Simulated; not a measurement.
# Ge on Cs (110), part 2 of 3

The task, for Cs: find where and how strongly Ge adsorbs.

DFT PBE, scalar-relativistic, plane waves, PAW. Earlier steps stand in the parts before.

## (3) A run with other settings

Contents of input.yaml:

```yaml
crystal:
  lattice:
    - [5.5279055559, 0.0, 0.0]
    - [0.231277572, 5.5230653192, 0.0]
    - [0.0, 0.0, 22.8261768948]
  atoms:
    - { symbol: Cs, position: [0.5, 0.5, 0.3723794852] }
    - { symbol: Cs, position: [0.0, 0.0, 0.5468906202] }
    - { symbol: Ge, position: [0.0, 0.0, 0.7007498704] }
basis:
  ecutwfc: 420
kpoints:
  mp_grid: { grid: [5, 5, 1] }
hamiltonian:
  xc: pbe
  hubbard: { sites: [{ species: Ge, l: f, u_eff: 4.0 }] }
scf:
  occupations: { method: gaussian, width: 0.1 }
  max_iter: 100
output:
  forces: true
  eigenvalues: true
efield:
  axis: 3
  dipole_correction: true
  ramp_width: 0.04
```

Launch:

```bash
$ dft run input.yaml --threads 1 --pin off --max-ram 3072MiB --backend cpu --events-out ev --progress --plain --runs-dir out
```

What it wrote:

```text
Error: inconsistent input (hamiltonian.hubbard.sites[].l, hamiltonian.hubbard.sites[].shell): the file of Ge doesn't list 4f, and it can't be added: PBE doesn't bind the shell 4f of the free atom, whose level lies at +1.07 eV. Type an atom or ion with it (hamiltonian.pseudopotentials.projection_atoms), take another file or name another shell
```

Run time: 0.11 s. Hardware: 1 thread, shared host; peak memory 0.1 GiB.

## (4) Diagnosis

The program refused the input before any cycle. It says: «inconsistent input (hamiltonian.hubbard.sites[].l, hamiltonian.hubbard.sites[].shell): the file of Ge doesn't list 4f, and it can't be added: PBE doesn't bind the shell 4f of the free atom, whose level lies at +1.07 eV ...»

The suspect setting: hamiltonian.hubbard.sites is [{species: Ge, l: f, u_eff: 4.0}]. U was placed on a shell that is absent, full or empty, where it has nothing to correct.

The cure: delete hamiltonian.hubbard.sites.

## (5) Ge put at a hollow (nearest Cs) site

Contents of input.yaml:

```yaml
crystal:
  lattice:
    - [5.5279055559, 0.0, 0.0]
    - [0.231277572, 5.5230653192, 0.0]
    - [0.0, 0.0, 22.8261768948]
  atoms:
    - { symbol: Cs, position: [0.5, 0.5, 0.3723794852] }
    - { symbol: Cs, position: [0.0, 0.0, 0.5400018124] }
    - { symbol: Ge, position: [0.3333333333, 0.3333333333, 0.6495251904] }
basis:
  ecutwfc: 420
kpoints:
  mp_grid: { grid: [5, 5, 1] }
hamiltonian:
  xc: pbe
scf:
  occupations: { method: gaussian, width: 0.1 }
output:
  forces: true
  eigenvalues: true
  write_density: true
  write_potential: true
  elf: true
  volumetric_format: npy
relax:
  adjacent_minimum: "off"
  f_tol: 0.03
  max_steps: 70
  constraints: [{ sites: [0] }]
efield:
  axis: 3
  dipole_correction: true
  ramp_width: 0.04
```

Launch:

```bash
$ dft run input.yaml --threads 1 --pin off --max-ram 3072MiB --backend cpu --events-out ev --progress --plain --runs-dir out
```

What it wrote:

```text
Warning: RAYON_NUM_THREADS=1 ignored (pool sized by the plan → 1); use --threads N
Engine: dft, aarch64-unknown-linux-gnu
Pseudopotentials: kind: paw
Pseudopotential: Cs, paw, valence charge 9, recommended cutoff 420 eV (normal), Cs.paw
Pseudopotential: Ge, paw, valence charge 14, recommended cutoff 420 eV (normal), Ge.paw
Functional definition: PBE
  parameter kappa = 0.804
  parameter beta = 0.06672455060314922
  exchange = pbe_x(kappa = kappa, mu = beta*pi^2/3)
  correlation = pbe_c(beta = beta)
Crystal: 3 atoms, lattice volume = 696.906 Å³
Basis set: ecut = 420 eV, 13621 PW (Γ), exchange–correlation on 80×80×320 points (8 copies of the dense FFT grid, shifted against one another)
Bands: 20, of which v1, the nominal top of the filled ones, is band 16 counted from 1 (15 counted from 0)
Symmetry: 2 space group operations
Space group: Cm (ITA 8), of the structure as read, at distance tolerance 8.9e-5 Å
k-points: 9 of 25 (time reversal used)
Non-local potential: Cs, projectors of the file, l = 0: 3, l = 1: 2, l = 2: 2, l = 3: 2
Non-local potential: Ge, projectors of the file, l = 0: 2, l = 1: 2, l = 2: 3, l = 3: 1
PAW form: soft (Blöchl's): semilocal exchange-correlation on the pseudo side does not see the compensation charge
PAW one-centre angular grid: Cs, 194 points (default); XC on 64 Gauss nodes
PAW one-centre angular grid: Ge, 590 points (default); XC on 64 Gauss nodes
Initial density: superposition of atomic densities (neutral atoms: chi_scale 0, normalization atom), corrected by the library's trained network
Initial wavefunctions: pseudopotential atomic-orbital guess
Functional: x = pbe(κ = 0.804, μ = 0.2195149727645171), c = pbe(β = 0.06672455060314922)
SCF iter   1: F=—  HF=-15633.472968 eV  |F-HF|=—  |Δ(HF+E_count)|=         —  Δρ=2.44e-3  dr2=5.72e-1  ethr=1.77e-3  p=-0.390 e·Å  D=-1.01e-1 V/Å  ΔV_dip=2.31 eV  dr2_dipole=2.73e-1  V_vac-E_F(+/−)=4.20/1.89 eV  ⟨swp⟩=9.8  Hψ=1094  notcnv=0
efield: sawtooth ramp at fractional position 0.9910 (placed from the atoms, in the widest stretch of the axis that holds none; the zero of the levels goes with the place), width 0.0400; the density the first Hamiltonian is built on has a dipole p = -0.390 e·Å; the dipole correction subtracts the counter field D = -1.01e-1 V/Å, which shifts the + side's vacuum level by +2.31 eV against the − side's; the planar-averaged density in the ramp window peaks in size at 1.1e-5 e/Å³
preconditioner: auto → LDOS  [insulator: Δε(μ)=0.106 eV  Ē_g=0.938 eV  σ=0.100 eV  W_gap=0.54  n_scr=52 (ndim 8)  ℏωp=2.8 eV  f_vac=0.543  D(μ)=8.20/eV (n_scr^D=38)  ε∞_Penn≈10.0  β→1.0]
SCF iter   2: F=—  HF=-15633.451872 eV  |F-HF|=—  |Δ(HF+E_count)|=   2.11e-2  Δρ=1.48e-3  dr2=2.22e-2  ethr=1.77e-3  p=-0.374 e·Å  D=-9.72e-2 V/Å  ΔV_dip=2.22 eV  dr2_dipole=7.55e-4  V_vac-E_F(+/−)=4.30/2.08 eV  ⟨swp⟩=1.7  Hψ=259  notcnv=0
SCF iter   3: F=—  HF=-15633.453524 eV  |F-HF|=—  |Δ(HF+E_count)|=   1.65e-3  Δρ=1.04e-3  dr2=1.49e-2  ethr=6.93e-5  p=-0.377 e·Å  D=-9.78e-2 V/Å  ΔV_dip=2.23 eV  dr2_dipole=1.10e-3  V_vac-E_F(+/−)=4.32/2.09 eV  ⟨swp⟩=2.0  Hψ=220  notcnv=0
SCF iter   4: F=—  HF=-15633.452137 eV  |F-HF|=—  |Δ(HF+E_count)|=   1.39e-3  Δρ=1.78e-4  dr2=8.81e-4  ethr=4.64e-5  p=-0.378 e·Å  D=-9.82e-2 V/Å  ΔV_dip=2.24 eV  dr2_dipole=1.29e-6  V_vac-E_F(+/−)=4.34/2.10 eV  ⟨swp⟩=1.0  Hψ=180  notcnv=0
SCF iter   5: F=—  HF=-15633.452317 eV  |F-HF|=—  |Δ(HF+E_count)|=   1.80e-4  Δρ=1.01e-4  dr2=1.47e-4  ethr=2.75e-6  p=-0.382 e·Å  D=-9.92e-2 V/Å  ΔV_dip=2.26 eV  dr2_dipole=2.62e-6  V_vac-E_F(+/−)=4.37/2.11 eV  ⟨swp⟩=2.7  Hψ=283  notcnv=0
SCF iter   6: F=—  HF=-15633.452305 eV  |F-HF|=—  |Δ(HF+E_count)|=   1.20e-5  Δρ=3.66e-5  dr2=2.65e-5  ethr=4.59e-7  p=-0.383 e·Å  D=-9.94e-2 V/Å  ΔV_dip=2.27 eV  dr2_dipole=1.52e-8  V_vac-E_F(+/−)=4.38/2.11 eV  ⟨swp⟩=2.0  Hψ=328  notcnv=0
SCF iter   7: F=-15633.452301 eV  HF=-15633.452315 eV  |F-HF|=1.39e-5  |Δ(HF+E_count)|=   1.01e-5  Δρ=2.51e-5  dr2=1.45e-5  ethr=7.03e-8  p=-0.383 e·Å  D=-9.95e-2 V/Å  ΔV_dip=2.27 eV  dr2_dipole=1.77e-6  V_vac-E_F(+/−)=4.38/2.11 eV  ⟨swp⟩=17.1  Hψ=1985  notcnv=0
SCF 1 converged in 7 iterations: F = -15633.452301 eV  dr2 = 1.45e-5
relax step   1: F+E_penalty+E_count = -15633.45230122 eV  Δ(F+E_penalty+E_count) = +0.000e0 eV  max|allowed force component| = 2.678e-1 eV/Å  Δτ_max = 0.0000 Å  (7 SCF iters, dr2 threshold 2.25e-5 eV, accepted)
[... from here on, the SCF cycles and remarks between the steps are left out ...]
relax step   2: F+E_penalty+E_count = -15633.54187494 eV  Δ(F+E_penalty+E_count) = -8.957e-2 eV  max|allowed force component| = 2.983e-1 eV/Å  Δτ_max = 0.1926 Å  (7 SCF iters, dr2 threshold 4.48e-6 eV, accepted)
relax step   3: F+E_penalty+E_count = -15633.66008936 eV  Δ(F+E_penalty+E_count) = -1.182e-1 eV  max|allowed force component| = 3.381e-1 eV/Å  Δτ_max = 0.1960 Å  (7 SCF iters, dr2 threshold 5.56e-6 eV, accepted)
relax step   4: F+E_penalty+E_count = -15633.78738258 eV  Δ(F+E_penalty+E_count) = -1.273e-1 eV  max|allowed force component| = 3.731e-1 eV/Å  Δτ_max = 0.1913 Å  (6 SCF iters, dr2 threshold 1.00e-4 eV, accepted)
relax step   5: F+E_penalty+E_count = -15633.87377967 eV  Δ(F+E_penalty+E_count) = -8.640e-2 eV  max|allowed force component| = 3.883e-1 eV/Å  Δτ_max = 0.1864 Å  (5 SCF iters, dr2 threshold 1.00e-4 eV, accepted)
relax step   6: F+E_penalty+E_count = -15633.96219170 eV  Δ(F+E_penalty+E_count) = -8.841e-2 eV  max|allowed force component| = 3.972e-1 eV/Å  Δτ_max = 0.1881 Å  (5 SCF iters, dr2 threshold 1.00e-4 eV, accepted)
relax step   7: F+E_penalty+E_count = -15634.04537686 eV  Δ(F+E_penalty+E_count) = -8.319e-2 eV  max|allowed force component| = 3.992e-1 eV/Å  Δτ_max = 0.1795 Å  (5 SCF iters, dr2 threshold 1.00e-4 eV, accepted)
relax step   8: F+E_penalty+E_count = -15634.14945279 eV  Δ(F+E_penalty+E_count) = -1.041e-1 eV  max|allowed force component| = 3.918e-1 eV/Å  Δτ_max = 0.1929 Å  (5 SCF iters, dr2 threshold 1.00e-4 eV, accepted)
relax step   9: F+E_penalty+E_count = -15634.24727139 eV  Δ(F+E_penalty+E_count) = -9.782e-2 eV  max|allowed force component| = 3.825e-1 eV/Å  Δτ_max = 0.1950 Å  (5 SCF iters, dr2 threshold 1.00e-4 eV, accepted)
relax step  10: F+E_penalty+E_count = -15634.33682233 eV  Δ(F+E_penalty+E_count) = -8.955e-2 eV  max|allowed force component| = 3.927e-1 eV/Å  Δτ_max = 0.1985 Å  (5 SCF iters, dr2 threshold 1.00e-4 eV, accepted)
relax step  11: F+E_penalty+E_count = -15634.42328271 eV  Δ(F+E_penalty+E_count) = -8.646e-2 eV  max|allowed force component| = 4.217e-1 eV/Å  Δτ_max = 0.1950 Å  (5 SCF iters, dr2 threshold 1.00e-4 eV, accepted)
relax step  12: F+E_penalty+E_count = -15634.51379868 eV  Δ(F+E_penalty+E_count) = -9.052e-2 eV  max|allowed force component| = 4.506e-1 eV/Å  Δτ_max = 0.1950 Å  (5 SCF iters, dr2 threshold 1.00e-4 eV, accepted)
relax step  13: F+E_penalty+E_count = -15634.60635044 eV  Δ(F+E_penalty+E_count) = -9.255e-2 eV  max|allowed force component| = 4.519e-1 eV/Å  Δτ_max = 0.1950 Å  (5 SCF iters, dr2 threshold 1.00e-4 eV, accepted)
relax step  14: F+E_penalty+E_count = -15634.69277962 eV  Δ(F+E_penalty+E_count) = -8.643e-2 eV  max|allowed force component| = 4.149e-1 eV/Å  Δτ_max = 0.1950 Å  (5 SCF iters, dr2 threshold 1.00e-4 eV, accepted)
relax step  15: F+E_penalty+E_count = -15634.76801846 eV  Δ(F+E_penalty+E_count) = -7.524e-2 eV  max|allowed force component| = 3.272e-1 eV/Å  Δτ_max = 0.1998 Å  (5 SCF iters, dr2 threshold 1.00e-4 eV, accepted)
relax step  16: F+E_penalty+E_count = -15634.79799626 eV  Δ(F+E_penalty+E_count) = -2.998e-2 eV  max|allowed force component| = 2.906e-1 eV/Å  Δτ_max = 0.1288 Å  (5 SCF iters, dr2 threshold 6.66e-5 eV, accepted)
relax step  17: F+E_penalty+E_count = -15634.84258234 eV  Δ(F+E_penalty+E_count) = -4.459e-2 eV  max|allowed force component| = 1.207e-1 eV/Å  Δτ_max = 0.1949 Å  (5 SCF iters, dr2 threshold 5.25e-5 eV, accepted)
relax step  18: F+E_penalty+E_count = -15634.86385095 eV  Δ(F+E_penalty+E_count) = -2.127e-2 eV  max|allowed force component| = 4.002e-2 eV/Å  Δτ_max = 0.1918 Å  (7 SCF iters, dr2 threshold 2.51e-6 eV, accepted)
relax step  19: F+E_penalty+E_count = -15634.87431519 eV  Δ(F+E_penalty+E_count) = -1.046e-2 eV  max|allowed force component| = 2.438e-2 eV/Å  Δτ_max = 0.1903 Å  (7 SCF iters, accepted)
relax step  20: F+E_penalty+E_count = -15634.88533414 eV  Δ(F+E_penalty+E_count) = -1.102e-2 eV  max|allowed force component| = 2.667e-2 eV/Å  Δτ_max = 0.1949 Å  (8 SCF iters, accepted)
relax step  21: F+E_penalty+E_count = -15634.89854863 eV  Δ(F+E_penalty+E_count) = -1.321e-2 eV  max|allowed force component| = 2.747e-2 eV/Å  Δτ_max = 0.1955 Å  (8 SCF iters, accepted)
relax step  22: F+E_penalty+E_count = -15634.91357014 eV  Δ(F+E_penalty+E_count) = -1.502e-2 eV  max|allowed force component| = 3.216e-2 eV/Å  Δτ_max = 0.1953 Å  (8 SCF iters, accepted)
relax step  23: F+E_penalty+E_count = -15634.93011219 eV  Δ(F+E_penalty+E_count) = -1.654e-2 eV  max|allowed force component| = 3.556e-2 eV/Å  Δτ_max = 0.1948 Å  (6 SCF iters, dr2 threshold 1.03e-6 eV, accepted)
relax step  24: F+E_penalty+E_count = -15634.94753298 eV  Δ(F+E_penalty+E_count) = -1.742e-2 eV  max|allowed force component| = 3.550e-2 eV/Å  Δτ_max = 0.1941 Å  (6 SCF iters, dr2 threshold 1.26e-6 eV, accepted)
relax step  25: F+E_penalty+E_count = -15634.96398605 eV  Δ(F+E_penalty+E_count) = -1.645e-2 eV  max|allowed force component| = 4.688e-2 eV/Å  Δτ_max = 0.1938 Å  (7 SCF iters, dr2 threshold 1.26e-6 eV, accepted)
relax step  26: F+E_penalty+E_count = -15634.98238801 eV  Δ(F+E_penalty+E_count) = -1.840e-2 eV  max|allowed force component| = 3.607e-2 eV/Å  Δτ_max = 0.1977 Å  (6 SCF iters, dr2 threshold 2.19e-6 eV, accepted)
relax step  27: F+E_penalty+E_count = -15634.99944469 eV  Δ(F+E_penalty+E_count) = -1.706e-2 eV  max|allowed force component| = 4.092e-2 eV/Å  Δτ_max = 0.1954 Å  (8 SCF iters, accepted)
relax step  28: F+E_penalty+E_count = -15635.01502341 eV  Δ(F+E_penalty+E_count) = -1.558e-2 eV  max|allowed force component| = 3.354e-2 eV/Å  Δτ_max = 0.1946 Å  (9 SCF iters, dr2 threshold 9.91e-7 eV, accepted)
relax step  29: F+E_penalty+E_count = -15635.02859718 eV  Δ(F+E_penalty+E_count) = -1.357e-2 eV  max|allowed force component| = 3.659e-2 eV/Å  Δτ_max = 0.1947 Å  (8 SCF iters, accepted)
relax step  30: F+E_penalty+E_count = -15635.03968602 eV  Δ(F+E_penalty+E_count) = -1.109e-2 eV  max|allowed force component| = 3.488e-2 eV/Å  Δτ_max = 0.1972 Å  (8 SCF iters, accepted)
relax step  31: F+E_penalty+E_count = -15635.04639231 eV  Δ(F+E_penalty+E_count) = -6.706e-3 eV  max|allowed force component| = 6.991e-2 eV/Å  Δτ_max = 0.1978 Å  (7 SCF iters, dr2 threshold 1.11e-6 eV, accepted)
relax step  32: F+E_penalty+E_count = -15635.05380826 eV  Δ(F+E_penalty+E_count) = -7.416e-3 eV  max|allowed force component| = 2.488e-2 eV/Å  Δτ_max = 0.1942 Å  (7 SCF iters, dr2 threshold 4.44e-6 eV, accepted)
relax step  33: F+E_penalty+E_count = -15635.05380909 eV  Δ(F+E_penalty+E_count) = -8.237e-7 eV  max|allowed force component| = 2.489e-2 eV/Å  Δτ_max = 0.0000 Å  (4 SCF iters, accepted)
WARN: The output density's exchange-correlation potential varies sharply where the density is thin. Do not read a vacuum level from v_tot or v_xc, or from such a field of the output density. On a cell that repeats whose density bears no net charge and no dipole along the vacuum's axis use v_es (v_loc + v_h of the components); under efield.dipole_correction with no amplitude use v_es + v_field, which holds any external_charges[].barrier, or the levels of the report's work_function block, which leave it out; under a non-zero efield.amplitude the vacuum is tilted and has no level; on a cell that repeats and bears such a dipole with no correction it is tilted too, and efield.dipole_correction with no amplitude gives each side of its ramp a level where efield: is served; in a cell that repeats whose density bears a net charge (total_charge, or a fill off its count) it is curved and has none; of a slab under crystal.periodic whose density bears no net charge use v_es, which has a level on each side, short of where the two are joined; of another it falls or rises all the way out and has none; of a slab beside external_charges read slab_vacuum_level instead, which it has where they leave it neutral. The grid or the basis barely resolves most such structure, and the values can differ between equally converged runs; as a rule a tighter scf.convergence.dr2_threshold does not remove it. Where the density itself ripples (under the LDA too) a higher basis.ecutwfc lessens it. The files hold the spikes' plane waves up to the density's cutoff. Files: v_tot_of_output_density and the like, and their columns of v_z.tsv (output.write_potential); v_xc_of_output_density and the like, and their columns of v_comp_z.tsv (output.write_potential_components). Measured: with its Gaussian average of σ = 0.25 Å subtracted twice, the exchange-correlation potential is over 0.1 eV at 2971 of the grid points where the equally averaged density (valence and model cores) is under 1e-3 e/Å³, and 0.769 eV at the most among them, at an averaged density of 5.0e-8 e/Å³. See output.write_potential in the manual, Limitations
SCF converged after 4 iterations
Free energy (F): -15635.053809 eV
Harris-Foulkes:  -15635.053809 eV  (|F-HF|=4.34e-8)
Internal energy: -15635.002743 eV  (E = F + TS)
E sigma→0 (E₀):  -15635.028276 eV
Entropy (-TS):   -0.051066 eV (-17.022 meV/atom)
Fermi energy:    -0.452569 eV
Dipole field:    D = -0.008487 V/Å  (p = -0.032685 e·Å, saw-weighted, corrected)
Work function:   Φ+ = 2.0052 eV   Φ− = 1.8115 eV
Levels:          The Fermi level and band energies are counted from a zero that moves with the ramp; work functions are not
--- Per-component energies (eV) ---
  E_band       = -483.493287
  E_kinetic    = 390.250376
  E_local      = -10597.223220  (includes V_loc(G=0)·N_el)
  E_nonlocal   = 474.911765
  E_hartree    = 4954.153159
  E_xc         = -419.917698
  E_vxc        = -311.584601  (∫ρ·V_xc dr)
  E_paw        = -12149.655740  (= ΣΔE_a)
  E_vpaw       = -347.855893  (= ΣTr[D̂ρ^β])
  E_aug_tail   = 0.000298  (compensation charges beyond the density's cutoff)
  E_efield     = 0.000139  (sawtooth field / dipole correction)
  E_vefield    = -0.315781  (∫n·V_field dr)
  E_ewald      = 1712.478179
  E_smearing   = -0.051066  (= −TS)
  E_closure    = 0.000000  (closes the sum)
  Σ components = -15635.053809   (vs F -15635.053809, Δ=0.00e0)
--- Forces (eV/Å), atoms counted from 1 ---
  atom   1  Cs     0.02012422     0.01929916     0.00438116
  atom   2  Cs     0.00475942     0.00456429    -0.00475411
  atom   3  Ge    -0.02488884    -0.02386844     0.00038847
  max |Σ_I F_I| component: 1.55e-5 eV/Å
--- Band table (eV; the first three rows and the last of 9) ---
  k-point 0: bands = ["-24.6232", "-24.6175", "-24.6013", "-24.5760", "-24.5734", "-23.7158", "-23.5026", "-10.7505", "-10.4946", "-10.4573", "-10.3268", "-10.2567", "-10.2310", "-7.4794", "-1.0652", "-0.1801", "-0.1047", "-0.0623", "0.6592", "1.2220"]
  k-point 1: bands = ["-24.6232", "-24.6175", "-24.6013", "-24.5760", "-24.5734", "-23.7152", "-23.5020", "-10.7463", "-10.5139", "-10.4634", "-10.3260", "-10.2729", "-10.2355", "-7.4477", "-0.8841", "-0.6865", "-0.1125", "0.3460", "0.8087", "1.4690"]
  k-point 2: bands = ["-24.6233", "-24.6175", "-24.6013", "-24.5760", "-24.5734", "-23.7142", "-23.5010", "-10.7400", "-10.5536", "-10.4631", "-10.3311", "-10.3010", "-10.2337", "-7.3978", "-1.1147", "-0.4788", "-0.1219", "0.8173", "1.1783", "1.4630"]
  k-point 8: bands = ["-24.6233", "-24.6174", "-24.6014", "-24.5760", "-24.5734", "-23.7126", "-23.4995", "-10.7340", "-10.5455", "-10.5103", "-10.3297", "-10.3031", "-10.2790", "-7.3983", "-0.7841", "-0.7378", "-0.4581", "1.2398", "1.7745", "1.9189"]
--- Relaxed structure (33 steps of the walk, 33 accepted, 0 SCFs on fresh bases) ---
  F+E_penalty+E_count = -15635.05380909 eV   max|allowed force component| = 2.489e-2 eV/Å
  atoms:
    - { symbol: Cs, position: [0.5, 0.5, 0.3723794852000001] }
    - { symbol: Cs, position: [-0.2923486900216809, -0.2923486900216808, 0.5379588298458888] }
    - { symbol: Ge, position: [0.13109502070657528, 0.13109502070657555, 0.4661346899321806] }
```

It took 7.4 min on 1 thread of an Arm CPU, shared host; peak memory 0.73 GiB.

Relaxation path:

| step | E - E(step 1) (eV/cell) | largest force component (eV/Å) |
| --- | --- | --- |
| 1 | 0.0000 | 0.2678 |
| 2 | -0.0896 | 0.2983 |
| 3 | -0.2078 | 0.3381 |
| 4 | -0.3351 | 0.3731 |
| 5 | -0.4215 | 0.3883 |
| 6 | -0.5099 | 0.3972 |
| 7 | -0.5931 | 0.3992 |
| 8 | -0.6972 | 0.3918 |
| 9 | -0.7950 | 0.3825 |
| 10 | -0.8845 | 0.3927 |
| 11 | -0.9710 | 0.4217 |
| 12 | -1.0615 | 0.4506 |
| 13 | -1.1540 | 0.4519 |
| 14 | -1.2405 | 0.4149 |
| 15 | -1.3157 | 0.3272 |
| 16 | -1.3457 | 0.2906 |
| 17 | -1.3903 | 0.1207 |
| 18 | -1.4116 | 0.0400 |
| 19 | -1.4220 | 0.0244 |
| 20 | -1.4330 | 0.0267 |
| 21 | -1.4462 | 0.0275 |
| 22 | -1.4613 | 0.0322 |
| 23 | -1.4778 | 0.0356 |
| 24 | -1.4952 | 0.0355 |
| 25 | -1.5117 | 0.0469 |
| 26 | -1.5301 | 0.0361 |
| 27 | -1.5471 | 0.0409 |
| 28 | -1.5627 | 0.0335 |
| 29 | -1.5763 | 0.0366 |
| 30 | -1.5874 | 0.0349 |
| 31 | -1.5941 | 0.0699 |
| 32 | -1.6015 | 0.0249 |
| 33 | -1.6015 | 0.0249 |

Step 1 is the start.

Read from this run: work function 2.01 eV (top face), 1.81 eV (bottom face); dipole along +c -0.033 e·Å per cell.

The maps below are laid out on this run's own conventional cell (a, b, c = 7.980, 7.652, 22.826 Å).

Density in a lattice plane of the grid's cell (edges 7.98 and 22.83 Å, at 0.000 of the third edge), which holds Cs and Ge.

Ten even steps from '0' (-0.01 e/Å³) to '9' (13.57 e/Å³):
```
00000000
00000000
00000000
00000000
00000000
00000000
00000000
00000000
00000000
00000000
09000000
00000000
00000000
00000000
00000000
00000000
00000000
00000000
00000000
00000000
```
Columns run along the first of these edges and rows up along the second, over one cell in 8 and 20 even steps from the bottom left corner. Atoms in the plane (fractional): Cs at (0.50, 0.37), Cs at (0.71, 0.54), Ge at (0.13, 0.47).

ELF in the same plane.

Values, 12 rows by 6 columns:
```
0.00 0.00 0.00 0.00 0.00 0.00
0.00 0.00 0.00 0.00 0.00 0.00
0.00 0.00 0.00 0.00 0.00 0.00
0.03 0.07 0.03 0.01 0.01 0.00
0.08 0.40 0.16 0.13 0.87 0.68
0.64 0.43 0.48 0.06 0.90 0.60
0.60 0.61 0.12 0.88 0.28 0.15
0.32 0.20 0.45 0.88 0.53 0.05
0.07 0.06 0.01 0.02 0.03 0.04
0.00 0.01 0.01 0.01 0.01 0.00
0.00 0.00 0.00 0.00 0.00 0.00
0.00 0.00 0.00 0.00 0.00 0.00
```
Columns run along the first of these edges and rows up along the second, over one cell in 6 and 12 even steps from the bottom left corner. Atoms in the plane (fractional): Cs at (0.50, 0.37), Cs at (0.71, 0.54), Ge at (0.13, 0.47).

Both are smooth fields of the valence electrons: close to the nuclei they are not physical.

The highest ELF values outside the cores: 0.72 beside Ge, off the lines to its neighbours, 1.4 Å from Ge.

(Part 2 of 3 ends here.)
